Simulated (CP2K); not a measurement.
The system is HfB.

```xyz
2
Lattice="3.2668 0.0000 0.0000 1.6334 2.8292 0.0000 1.6334 0.9431 2.6674" Properties=species:S:1:pos:R:3 pbc="T T T"
Hf    3.2668    1.8861    1.3337
B     0.0000    0.0000    0.0000
```

Base run:

```yaml
Program: CP2K 2026.2
Functional: PBE
Potentials_or_basis: POTENTIAL_UZH Hf GTH-PBE-q12, B GTH-PBE-q3; TZVP-MOLOPT-PBE-GTH basis
Density_cutoff: 6123 eV
k_mesh: 10 × 10 × 10
Occupations: fermi-dirac, width 0.05 eV
Spin: no spin polarisation
```

Its results: band gap on the k mesh none (metal or under the smearing width); pressure 29.3 GPa.

Task: The run is repeated on the same cell with these changes: functional from PBE to PBEsol; occupations from fermi-dirac, width 0.05 eV to fermi-dirac, width 0.0259 eV. What comes out?

Result: Band gap on the k mesh none (metal or under the smearing width); pressure 24.7 GPa.

Caveats: the basis of atomic orbitals isn't converged, which shifts pressures, moduli and gaps; the pressure on the cell as given is tens of GPa (some runs); so large a pressure means that the cell lies far from this level's equilibrium, or that cutoff or potentials fall short (some runs); the potentials were made for another functional, which shifts forces and pressure (some runs).

Not every run made on this cell is shown here.

Wall-clock times with 2 atoms in the input: PBE band structure, 75 s; PBEsol band structure, 78 s. They ran on one thread of Arm Neoverse V2. Launch command: `OMP_NUM_THREADS=1 cp2k.psmp -i hfb_bands.inp -o hfb_bands.out`. The times give a sense of scale, and aren't a controlled comparison. The hosts were shared with other jobs.
